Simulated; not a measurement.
# La3GdCl4O4 (Pmm2): the equilibrium volume, part 2 of 2

Aim: the volume at which the pressure of La3GdCl4O4 (Pmm2) vanishes.

DFT PBEsol+U (U_eff = 6 eV on Gd 4f), scalar-relativistic, plane waves, PAW. The steps go on from the part before.

### Step 3. Relaxing cell and atoms

Contents of input.yaml:

```yaml
crystal:
  lattice:
    - [4.10947862, 0.0, 0.0]
    - [0.0, 8.21696363, 0.0]
    - [0.0, 0.0, 6.97382125]
  atoms:
    - { symbol: Cl, position: [0.0, 0.0, 0.372491] }
    - { symbol: Cl, position: [0.0, 0.5, 0.367744] }
    - { symbol: Cl, position: [0.5, 0.752783, 0.631861] }
    - { symbol: Cl, position: [0.5, 0.247217, 0.631861] }
    - { symbol: Gd, position: [0.0, 0.0, 0.837543], spin: 7.55 }
    - { symbol: La, position: [0.0, 0.5, 0.822265] }
    - { symbol: La, position: [0.5, 0.751632, 0.174253] }
    - { symbol: La, position: [0.5, 0.248368, 0.174253] }
    - { symbol: O, position: [0.5, 0.0, 0.993824] }
    - { symbol: O, position: [0.5, 0.5, 0.99984] }
    - { symbol: O, position: [0.0, 0.755214, 0.997032] }
    - { symbol: O, position: [0.0, 0.244786, 0.997032] }
basis:
  ecutwfc: 420
kpoints:
  mp_grid: { grid: [6, 4, 4] }
hamiltonian:
  xc: pbesol
  hubbard: { sites: [{ species: Gd, l: f, u_eff: 6.0 }] }
scf:
  occupations: { method: gaussian, width: 0.02 }
  lower_state_search: "off"
output:
  forces: true
  stress: true
  eigenvalues: true
  populations: true
  hubbard: { sites: [{ species: Gd, l: f }] }
  write_density: true
  write_potential: true
  elf: true
  volumetric_format: npy
magnetization:
  spin_polarized: true
relax:
  adjacent_minimum: "off"
  f_tol: 0.005
  max_steps: 80
  cell: { stress_tol: 0.05 }
```

Launch:

```
> dft run input.yaml --threads 8 --pin off --max-ram 14336MiB --backend cpu --events-out ev --progress --plain --runs-dir out
```

The log of the run:

```text
Warning: RAYON_NUM_THREADS=8 ignored (pool sized by the plan → 8); use --threads N
Cl: projections on atomic orbitals take those of the free atom [Ne] 3s2 3p5, of charge +0.00 (hamiltonian.pseudopotentials.projection_atoms); the dataset's partial waves leave at most 2.1e-7 of an orbital's norm unspanned inside its sphere
Gd: projections on atomic orbitals take those of the free atom [Kr 4d10] 4f7 5s2 5p6 5d1 6s2, of charge +0.00 (hamiltonian.pseudopotentials.projection_atoms); the dataset's partial waves leave at most 2.5e-4 of an orbital's norm unspanned inside its sphere
La: projections on atomic orbitals take those of the free atom [Kr 4d10] 4f0 5s2 5p6 5d1 6s2, of charge +0.00 (hamiltonian.pseudopotentials.projection_atoms); the dataset's partial waves leave at most 1.9e-5 of an orbital's norm unspanned inside its sphere
O: projections on atomic orbitals take those of the free atom [He] 2s2 2p4, of charge +0.00 (hamiltonian.pseudopotentials.projection_atoms); the dataset's partial waves leave at most 1.9e-8 of an orbital's norm unspanned inside its sphere
[... 9 set-up lines as earlier in the session ...]
Crystal: 12 atoms, lattice volume = 235.488 Å³
Basis set: ecut = 420 eV, 4609 PW (Γ), exchange–correlation on 60×120×96 points (8 copies of the dense FFT grid, shifted against one another)
Bands: 68, of which v1, the nominal top of the filled ones, is band 52 counted from 1 (51 counted from 0)
[... 2 set-up lines as earlier in the session ...]
Magnetic group: BNS 25.57 (UNI 155), of the structure as read, at distance tolerance 6.2e-5 Å
k-points: 36 of 96 (time reversal used)
[... 14 set-up lines as earlier in the session ...]
Starting moments: Σ|m| = 7.55 μB on 1 of 12 sites
[... 2 set-up lines as earlier in the session ...]
SCF iter   1: F=—  HF=-34229.148647 eV  |F-HF|=—  |Δ(HF+E_count)|=         —  Δρ=9.93e-2 (↑9.93e-2 ↓6.25e-2)  dr2=5.64e1  dr2_m=9.76e0  M=6.477 μB ∫|m|=6.611 μB  β_m=0.30  ethr=3.10e-3  ⟨swp⟩=4.8  Hψ=16782  notcnv=0
preconditioner: auto → Kerker (q_TF=auto, 2.377 Å⁻¹)  [metal: Δε(μ)=0.004 eV  Ē_g=9.825 eV  σ=0.020 eV  W_gap=0.10  n_scr=60 (ndim 8)  ℏωp=23.2 eV  f_vac=0.000  D(μ)=35.72/eV (n_scr^D=576)]
spin=Collinear: Kerker preconditioning applied to the charge; magnetization (m = ρ↑ − ρ↓) channel mixes plain (no charge-response kernel on spin).
SCF iter   2: F=—  HF=-34227.720668 eV  |F-HF|=—  |Δ(HF+E_count)|=    1.43e0  Δρ=8.82e-2 (↑6.31e-2 ↓8.82e-2)  dr2=1.15e1  dr2_m=1.18e1  M=7.000 μB ∫|m|=7.392 μB  β_m=1.00  ethr=3.10e-3  ⟨swp⟩=3.7  Hψ=11823  notcnv=0  defer=94
preconditioner: auto → Resta (q_TF=auto, 2.377 Å⁻¹)  ε∞=5.6  [insulator: Δε(μ)=2.325 eV  Ē_g=11.026 eV  σ=0.020 eV  W_gap=1.00  n_scr=60 (ndim 8)  ℏωp=23.6 eV  f_vac=0.000  D(μ)=0.00/eV (n_scr^D=0)  ε∞_Penn≈5.6]
spin=Collinear: Resta preconditioning applied to the charge; magnetization (m = ρ↑ − ρ↓) channel mixes plain (no charge-response kernel on spin).
SCF iter   3: F=—  HF=-34223.761546 eV  |F-HF|=—  |Δ(HF+E_count)|=    3.96e0  Δρ=1.56e-2 (↑1.19e-2 ↓1.56e-2)  dr2=4.68e0  dr2_m=9.54e-2  M=7.000 μB ∫|m|=7.205 μB  β_m=1.00  ethr=3.10e-3  ⟨swp⟩=5.0  Hψ=14429  notcnv=0  defer=443
SCF iter   4: F=—  HF=-34224.530253 eV  |F-HF|=—  |Δ(HF+E_count)|=   7.69e-1  Δρ=7.65e-3 (↑7.65e-3 ↓6.98e-3)  dr2=1.14e0  dr2_m=3.26e-3  M=7.000 μB ∫|m|=7.123 μB  β_m=1.00  ethr=3.10e-3  ⟨swp⟩=5.5  Hψ=10491  notcnv=0  defer=524
SCF iter   5: F=—  HF=-34225.147238 eV  |F-HF|=—  |Δ(HF+E_count)|=   6.17e-1  Δρ=5.46e-3 (↑5.46e-3 ↓5.02e-3)  dr2=2.01e-1  dr2_m=7.54e-3  M=7.000 μB ∫|m|=7.127 μB  β_m=1.00  ethr=1.10e-3  ⟨swp⟩=8.4  Hψ=13828  notcnv=0  defer=536
SCF iter   6: F=—  HF=-34225.512196 eV  |F-HF|=—  |Δ(HF+E_count)|=   3.65e-1  Δρ=2.92e-3 (↑2.92e-3 ↓2.49e-3)  dr2=5.07e-2  dr2_m=4.02e-4  M=7.000 μB ∫|m|=7.130 μB  β_m=0.30  ethr=1.96e-4  ⟨swp⟩=7.4  Hψ=12463  notcnv=0  defer=506
SCF iter   7: F=—  HF=-34225.722284 eV  |F-HF|=—  |Δ(HF+E_count)|=   2.10e-1  Δρ=1.20e-3 (↑1.20e-3 ↓1.01e-3)  dr2=7.75e-3  dr2_m=1.97e-4  M=7.000 μB ∫|m|=7.128 μB  β_m=1.00  ethr=4.92e-5  ⟨swp⟩=7.1  Hψ=11276  notcnv=0  defer=496
SCF iter   8: F=—  HF=-34225.836836 eV  |F-HF|=—  |Δ(HF+E_count)|=   1.15e-1  Δρ=5.78e-4 (↑5.78e-4 ↓4.84e-4)  dr2=2.00e-3  dr2_m=1.96e-5  M=7.000 μB ∫|m|=7.126 μB  β_m=1.00  ethr=7.52e-6  ⟨swp⟩=6.0  Hψ=10630  notcnv=0  defer=491
SCF iter   9: F=—  HF=-34225.892641 eV  |F-HF|=—  |Δ(HF+E_count)|=   5.58e-2  Δρ=2.14e-4 (↑2.14e-4 ↓2.14e-4)  dr2=4.51e-4  dr2_m=1.06e-5  M=7.000 μB ∫|m|=7.125 μB  β_m=1.00  ethr=1.94e-6  ⟨swp⟩=4.2  Hψ=10287  notcnv=0  defer=489
SCF iter  10: F=—  HF=-34225.919370 eV  |F-HF|=—  |Δ(HF+E_count)|=   2.67e-2  Δρ=1.08e-4 (↑1.08e-4 ↓1.03e-4)  dr2=4.99e-5  dr2_m=1.06e-5  M=7.000 μB ∫|m|=7.125 μB  β_m=0.30  ethr=4.38e-7  ⟨swp⟩=3.3  Hψ=9238  notcnv=0  defer=482
Mixer restart at iter 10: flushing history
spin-set hold released at iteration 10 (settled: charge residual and site-moment steps within their bounds): the magnetisation degrees of freedom join the quasi-Newton model from the next iteration; the mixer history was flushed
SCF iter  11: F=—  HF=-34225.932687 eV  |F-HF|=—  |Δ(HF+E_count)|=   1.33e-2  Δρ=1.21e-4 (↑9.68e-5 ↓1.21e-4)  dr2=3.11e-5  dr2_m=1.78e-5  M=7.000 μB ∫|m|=7.125 μB  β_m=0.65  ethr=4.85e-8  ⟨swp⟩=2.9  Hψ=8921  notcnv=0  defer=477
SCF iter  12: F=—  HF=-34225.945937 eV  |F-HF|=—  |Δ(HF+E_count)|=   1.33e-2  Δρ=1.58e-4 (↑1.58e-4 ↓3.89e-5)  dr2=3.65e-5  dr2_m=1.93e-5  M=7.000 μB ∫|m|=7.124 μB  β_m=0.63  ethr=3.02e-8  ⟨swp⟩=3.7  Hψ=11476  notcnv=0  defer=476
SCF iter  13: F=—  HF=-34225.945920 eV  |F-HF|=—  |Δ(HF+E_count)|=   1.66e-5  Δρ=3.50e-5 (↑3.37e-5 ↓3.50e-5)  dr2=1.87e-6  dr2_m=2.12e-6  M=7.000 μB ∫|m|=7.124 μB  β_m=0.68  ethr=3.02e-8  ⟨swp⟩=2.1  Hψ=8587  notcnv=0  defer=475
SCF iter  14: F=—  HF=-34225.945922 eV  |F-HF|=—  |Δ(HF+E_count)|=   1.60e-6  Δρ=2.07e-5 (↑2.07e-5 ↓1.29e-5)  dr2=1.11e-6  dr2_m=3.92e-7  M=7.000 μB ∫|m|=7.125 μB  β_m=0.78  ethr=1.82e-9  ⟨swp⟩=2.2  Hψ=8220  notcnv=0  defer=476
SCF iter  15: F=—  HF=-34225.945922 eV  |F-HF|=—  |Δ(HF+E_count)|=   5.26e-7  Δρ=1.18e-5 (↑1.18e-5 ↓9.57e-6)  dr2=8.29e-7  dr2_m=2.96e-8  M=7.000 μB ∫|m|=7.125 μB  β_m=0.62  ethr=1.08e-9  ⟨swp⟩=2.2  Hψ=7985  notcnv=0  defer=475
iter 16 did not close the SCF: its close was put off until two iterations running show no level that it waits for move by more than its bar (scf_convergence_deferred on its scf_iter line)
SCF iter  16: F=-34225.945922 eV  HF=-34225.945922 eV  |F-HF|=3.48e-8  |Δ(HF+E_count)|=   1.33e-7  Δρ=1.90e-6 (↑1.90e-6 ↓1.74e-6)  dr2=4.37e-8  dr2_m=9.00e-10  M=7.000 μB ∫|m|=7.125 μB  β_m=0.81  ethr=9.71e-11  ⟨swp⟩=23.4  Hψ=51743  notcnv=0
iter 17 did not close the SCF: its close was put off until two iterations running show no level that it waits for move by more than its bar (scf_convergence_deferred on its scf_iter line)
SCF iter  17: F=-34225.945922 eV  HF=-34225.945922 eV  |F-HF|=1.35e-9  |Δ(HF+E_count)|=   4.40e-8  Δρ=6.83e-7 (↑6.83e-7 ↓6.74e-7)  dr2=4.59e-9  dr2_m=2.71e-11  M=7.000 μB ∫|m|=7.125 μB  β_m=0.81  ethr=4.25e-11  ⟨swp⟩=6.4  Hψ=29983  notcnv=0
SCF iter  18: F=-34225.945922 eV  HF=-34225.945922 eV  |F-HF|=1.90e-9  |Δ(HF+E_count)|=   1.18e-9  Δρ=5.26e-7 (↑5.16e-7 ↓5.26e-7)  dr2=2.38e-9  dr2_m=5.89e-12  M=7.000 μB ∫|m|=7.125 μB  ethr=4.46e-12  ⟨swp⟩=6.4  Hψ=29840  notcnv=0
SCF 1 converged in 18 iterations: F = -34225.945922 eV  dr2 = 2.38e-9
relax step   1: F+E_penalty+E_count = -34225.94592230 eV  Δ(F+E_penalty+E_count) = +0.000e0 eV  max|allowed force component| = 3.780e-1 eV/Å  Δτ_max = 0.0000 Å  P = -4.956 GPa  Ω = 235.488 Å³  (18 SCF iters, dr2 threshold 1.00e-7 eV, accepted)
[... from here on, the SCF cycles and remarks between the steps are left out ...]
relax step   2: F+E_penalty+E_count = -34226.04042387 eV  Δ(F+E_penalty+E_count) = -9.450e-2 eV  max|allowed force component| = 6.731e-1 eV/Å  Δτ_max = 0.0188 Å  P = +4.914 GPa  Ω = 213.160 Å³  energy of the carried Pulay correction = +3.165e-2 eV  (10 SCF iters, dr2 threshold 1.20e-6 eV, accepted)
relax step   3: F+E_penalty+E_count = -34226.16992405 eV  Δ(F+E_penalty+E_count) = -1.295e-1 eV  max|allowed force component| = 1.178e-1 eV/Å  Δτ_max = 0.0219 Å  P = -0.385 GPa  Ω = 222.447 Å³  energy of the carried Pulay correction = +1.811e-2 eV  (7 SCF iters, dr2 threshold 1.20e-6 eV, accepted)
relax step   4: F+E_penalty+E_count = -34226.17280840 eV  Δ(F+E_penalty+E_count) = -2.884e-3 eV  max|allowed force component| = 4.447e-2 eV/Å  Δτ_max = 0.0114 Å  P = -0.064 GPa  Ω = 222.133 Å³  energy of the carried Pulay correction = +1.856e-2 eV  (5 SCF iters, dr2 threshold 8.67e-7 eV, accepted)
relax step   5: F+E_penalty+E_count = -34226.17356542 eV  Δ(F+E_penalty+E_count) = -7.570e-4 eV  max|allowed force component| = 4.212e-2 eV/Å  Δτ_max = 0.0098 Å  P = -0.028 GPa  Ω = 221.822 Å³  energy of the carried Pulay correction = +1.900e-2 eV  (7 SCF iters, dr2 threshold 1.24e-7 eV, accepted)
relax step   6: F+E_penalty+E_count = -34226.17408684 eV  Δ(F+E_penalty+E_count) = -5.214e-4 eV  max|allowed force component| = 1.033e-2 eV/Å  Δτ_max = 0.0040 Å  P = +0.022 GPa  Ω = 221.629 Å³  energy of the carried Pulay correction = +1.928e-2 eV  (5 SCF iters, dr2 threshold 1.11e-7 eV, accepted)
relax step   7: F+E_penalty+E_count = -34226.17402228 eV  Δ(F+E_penalty+E_count) = +6.456e-5 eV  max|allowed force component| = 2.119e-3 eV/Å  Δτ_max = 0.0008 Å  P = -0.002 GPa  Ω = 221.686 Å³  energy of the carried Pulay correction = +1.920e-2 eV  (5 SCF iters, dr2 threshold 6.66e-9 eV, accepted)
relax step   8: F+E_penalty+E_count = -34226.16039593 eV  Δ(F+E_penalty+E_count) = +1.363e-2 eV  max|allowed force component| = 1.539e-3 eV/Å  Δτ_max = 0.0000 Å  P = -0.118 GPa  Ω = 221.686 Å³  stress off target by 1.24e-1 GPa  SCF on the basis re-selected at this cell (its energy is not comparable with the rows above)  (7 SCF iters)
relax step   9: F+E_penalty+E_count = -34226.16098449 eV  Δ(F+E_penalty+E_count) = -5.886e-4 eV  max|allowed force component| = 1.205e-3 eV/Å  Δτ_max = 0.0014 Å  P = -0.000 GPa  Ω = 221.359 Å³  energy of the carried Pulay correction = +4.658e-4 eV  (6 SCF iters, dr2 threshold 3.82e-8 eV, accepted)
relax step  10: F+E_penalty+E_count = -34226.16050013 eV  Δ(F+E_penalty+E_count) = +4.844e-4 eV  max|allowed force component| = 1.146e-3 eV/Å  Δτ_max = 0.0000 Å  P = -0.002 GPa  Ω = 221.359 Å³  stress off target by 2.96e-3 GPa  SCF on the basis re-selected at this cell (its energy is not comparable with the rows above)  (6 SCF iters)
basis re-selected at this cell: Δ(F+E_penalty+E_count) = +4.844e-4 eV, ΔP = -0.002 GPa vs the last step (what re-selecting the basis moved, of the pressure what is left beyond the Pulay correction that the steps carried, after the strain that the cell walked since its last selection, with what the two solves' SCF thresholds leave and, on support functions, any second-order correction that the steps lacked; it is no measure of the basis error at this ecutwfc). This SCF's stress stands 2.96e-3 GPa from its target on what of the cell is left free (relax.cell.stress_tol is 5.00e-2 GPa) and its largest allowed force component is 1.15e-3 eV/Å (relax.f_tol is 5.00e-3 eV/Å): within both
SCF converged after 6 iterations
Magnetization: 7.0000 μB (55.0000 up, 48.0000 down)
Absolute magnetization: 7.1187 μB (∫|ρ↑−ρ↓|, with the PAW one-centre terms)
Spin contamination: 0.0081 ħ² per cell (⟨S²⟩ above its minimum at these occupations)
Per-site moments (μB) at R_I (Å): [(-0.0035525636969949855, 1.2799067730655262), (-0.0005473500433994438, 1.2654831137684606), (-0.0035783380486312144, 1.2765466900219131), (-0.003578338048632815, 1.2765466900219131), (6.845432359948349, 0.935175168293229), (-0.00023071001849038443, 0.9725960929128188), (0.00010846856144711938, 0.971321420167597), (0.00010846856144721888, 0.9713214201675973), (-0.01667302575079276, 0.9469378636270198), (8.305337908539372e-5, 0.9725960929128188), (-0.00927469395259653, 0.935175168293229), (-0.009274693952596828, 0.9351751682932291)]
Free energy (F): -34226.160500 eV
Harris-Foulkes:  -34226.160500 eV  (|F-HF|=2.91e-11)
Internal energy: -34226.160500 eV  (E = F + TS)
E sigma→0 (E₀):  -34226.160500 eV
Fermi energy:    10.276110 eV
--- Per-component energies (eV) ---
  E_band       = -110.340252
  E_kinetic    = 2331.390523
  E_local      = -6169.710930  (includes V_loc(G=0)·N_el)
  E_nonlocal   = 892.459903
  E_hartree    = 2426.906971
  E_xc         = -1369.475721
  E_vxc        = -1563.528753  (∫ρ·V_xc dr)
  E_hubbard    = 0.153189  (on-site DFT+U / exact-exchange correction)
  E_vhub       = -20.819974  (the Hubbard potential's part of the band-sum identity)
  E_paw        = -25510.644983  (= ΣΔE_a)
  E_vpaw       = -433.954911  (= ΣTr[D̂ρ^β])
  E_aug_tail   = 0.010055  (compensation charges beyond the density's cutoff)
  E_ewald      = -6828.874087
  E_core_change = 1.624579  (= ΣΔE_core)
  E_smearing   = -0.000000  (= −TS)
  E_closure    = -0.000000  (closes the sum)
  Σ components = -34226.160500   (vs F -34226.160500, Δ=0.00e0)
--- Forces (eV/Å), atoms counted from 1 ---
  atom   1  Cl     0.00000000    -0.00000000     0.00025607
  atom   2  Cl     0.00000000    -0.00000000     0.00003564
  atom   3  Cl     0.00000000    -0.00018347     0.00001058
  atom   4  Cl     0.00000000     0.00018347     0.00001058
  atom   5  Gd     0.00000000     0.00000000    -0.00085661
  atom   6  La     0.00000000     0.00000000    -0.00041663
  atom   7  La    -0.00000000     0.00114643    -0.00023725
  atom   8  La    -0.00000000    -0.00114643    -0.00023725
  atom   9  O      0.00000000     0.00000000     0.00113690
  atom  10  O      0.00000000     0.00000000    -0.00028838
  atom  11  O     -0.00000000    -0.00089179     0.00029173
  atom  12  O      0.00000000     0.00089179     0.00029173
  max |Σ_I F_I| component: 2.88e-6 eV/Å
--- Stress (GPa, compression-positive) ---
       -0.002606       0.000000      -0.000000
        0.000000      -0.002964       0.000000
        0.000000       0.000000      -0.001879
  P = ⅓ Tr σ = -0.0025 GPa (-0.025 kbar)
--- Band table (eV; the first three rows and the last of 72) ---
  k-point 0 ↑: bands = ["-34.4645", "-21.4408", "-21.2831", "-21.2710", "-12.1575", "-12.1464", "-11.8178", "-8.6395", "-8.1046", "-7.9223", "-7.2335", "-5.9145", "-5.6957", "-5.6434", "-5.2820", "-5.0961", "-5.0313", "-5.0239", "-4.9140", "-4.5980", "-4.4813", "-4.0633", "-3.6426", "-3.3602", "2.8497", "2.8580", "2.8646", "2.8823", "2.8837", "2.9144", "2.9150", "5.1252", "5.2702", "5.3364", "5.7784", "5.8020", "5.8170", "6.0420", "6.1405", "6.2688", "6.4875", "6.5410", "6.6690", "6.7587", "6.7845", "6.8807", "6.9230", "6.9523", "6.9749", "7.0595", "7.7054", "7.8106", "7.8119", "8.2631", "8.2678", "12.2477", "13.0487", "13.2058", "13.2243", "13.2272", "13.3611", "13.4013", "13.4633", "13.4882", "13.4889", "13.4947", "13.5486", "13.5650"]
[... 3 lines left out ...]
Occupation matrices written to <dir>
--- Relaxed structure (8 steps of the walk, 8 accepted, 2 SCFs on fresh bases) ---
  F+E_penalty+E_count = -34226.16050013 eV   max|allowed force component| = 1.146e-3 eV/Å   (the final SCF, on the basis selected at the relaxed cell)
  cell:  # Å, volume = 221.3595 Å³
    - [4.035332127853817, -3.9090457185550326e-33, -9.932821088131642e-34]
    - [-7.816195062081604e-33, 8.0682121746474, -1.9695458461366037e-17]
    - [-1.6856084477417375e-33, -1.671573745865135e-17, 6.798944178779615]
  atoms:
    - { symbol: Cl, position: [6.34637717868061e-36, 2.233122798384017e-19, 0.37671748791440773] }
    - { symbol: Cl, position: [6.346377178680546e-36, 0.5, 0.368063477996102] }
    - { symbol: Cl, position: [0.5, 0.754795973048681, 0.6316997958341012] }
    - { symbol: Cl, position: [0.5, 0.24520402695131918, 0.6316997958341012] }
    - { symbol: Gd, position: [6.346377178680567e-36, -1.859286593760166e-19, 0.8330830965665457] }
    - { symbol: La, position: [6.346377178680524e-36, 0.5, 0.8192861635911718] }
    - { symbol: La, position: [0.5, 0.7519141339145773, 0.17654511119507355] }
    - { symbol: La, position: [0.5, 0.2480858660854227, 0.17654511119507355] }
    - { symbol: O, position: [0.5, 3.835927498920525e-20, 0.9941247463105322] }
    - { symbol: O, position: [0.5, 0.5, 0.9987188914680858] }
    - { symbol: O, position: [1.8062765816244586e-35, 0.7551895179383116, 0.9967576610474023] }
    - { symbol: O, position: [1.220457149746249e-35, 0.24481048206168846, 0.9967576610474023] }
--- Löwdin populations: 12 sites ---
  site symbol       q [e]    m [muB]
     0     Cl      7.2609    -0.0040
     1     Cl      7.2386    -0.0005
     2     Cl      7.2713    -0.0036
     3     Cl      7.2713    -0.0036
     4     Gd     17.0422     7.0371
     5     La     10.2168    -0.0003
     6     La     10.2331     0.0005
     7     La     10.2331     0.0005
     8      O      6.5283    -0.0144
     9      O      6.4758     0.0001
    10      O      6.5033    -0.0079
    11      O      6.5033    -0.0079
  spilling = 0.002156 (of n_electrons = 103.000000)
--- Occupation matrices: 1 shell (run DFT+U table (all-electron-ortho-atomic); ε = 6.72e-6) ---
  Gd4 f_4F: site group C2v (mm2)
  Gd4 f_4F up     Tr n = 6.9953  λ = 0.998 0.999 0.999 0.999 1.000 1.000 1.000  [z(x2-y2) 0.99 A1(1.00) | z3 0.99 A1(1.00) | y(3x2-y2) 0.91 B2(1.00) | x(x2-3y2) 0.95 B1(1.00) | xyz 1.00 A2(1.00) | yz2 0.91 B2(1.00) | xz2 0.95 B1(1.00)]
  Gd4 f_4F dn     Tr n = 0.0468  λ = 0.003 0.004 0.006 0.006 0.008 0.008 0.012  [xz2 0.93 B1(1.00) | yz2 0.93 B2(1.00) | xyz 1.00 A2(1.00) | z3 1.00 A1(1.00) | y(3x2-y2) 0.93 B2(1.00) | x(x2-3y2) 0.93 B1(1.00) | z(x2-y2) 1.00 A1(1.00)]
  Tr n, λ and their labels are of the run-group-symmetrised matrices; stabiliser: 4 of 8 elements of G0×{1,Θ} (closed), max defect 2.9e-15 at τ = 1.4e-6
```

Run time: 4.4 min. Hardware: 8 threads of Arm Neoverse V1, shared host; peak memory 2 GiB.

Step by step:

| step | energy from step 1 (meV/atom) | largest force component (eV/Å) | pressure (GPa) | volume (Å³/atom) |
| --- | --- | --- | --- | --- |
| 1 | 0.0 | 0.378 | -4.96 | 19.624 |
| 2 | -7.9 | 0.673 | 4.91 | 17.763 |
| 3 | -18.7 | 0.118 | -0.39 | 18.537 |
| 4 | -18.9 | 0.044 | -0.06 | 18.511 |
| 5 | -19.0 | 0.042 | -0.03 | 18.485 |
| 6 | -19.0 | 0.010 | 0.02 | 18.469 |
| 7 | -19.0 | 0.002 | 0.00 | 18.474 |
| 8 | -17.9 | 0.002 | -0.12 | 18.474 |
| 9 | -17.9 | 0.001 | 0.00 | 18.447 |
| 10 | -17.9 | 0.001 | 0.00 | 18.447 |

Step 1 is the start. Step 8 repeats a cell on a basis chosen anew, so the energy can jump there without a move. Step 10 repeats the geometry before it on a plane-wave basis chosen anew for the final cell, which leaves the energy as it was.

In short: volume 18.447 Å³/atom, pressure 0.00 GPa, gap on the mesh 3.94 eV, spin moments in the atoms' spheres Gd 6.85 μB.

### Step 4. The cell, before and after

How the cell compares, before and after:

| cell as typed | before | after | change |
| --- | --- | --- | --- |
| a (Å) | 4.109 | 4.035 | -1.8 % |
| b (Å) | 8.217 | 8.068 | -1.8 % |
| c (Å) | 6.974 | 6.799 | -2.5 % |
| volume (Å³/atom) | 19.624 | 18.447 | -6.0 % |
| shortest distance (Å) | 2.298 | 2.267 | -1.4 % |
| space group | Pmm2 | Pmm2 | same |

### Step 5. Results

What follows sums up all 2 parts. Changes of volume or cell count from the first structure of part 1.

```
               quantity                                                                      value
                 volume                                                             18.447 Å³/atom
               pressure                                                                   0.00 GPa
      conventional cell  a = 4.035 Å, b = 8.068 Å, c = 6.799 Å, α = 90.00°, β = 90.00°, γ = 90.00°
        gap on the mesh                                                                    3.94 eV
spin moments in spheres                                                                 Gd 6.85 μB
```

**Reading.** Over the 2 runs shown the cell moved from 19.62 to 18.45 Å³/atom, a change of -6.0 %, where the pressure is zero within 0.01 GPa. Open d and f shells can converge to several self-consistent states; these numbers belong to the ones reached here. Spin–orbit coupling is left out, though the cell holds Gd; it splits the 4f levels.
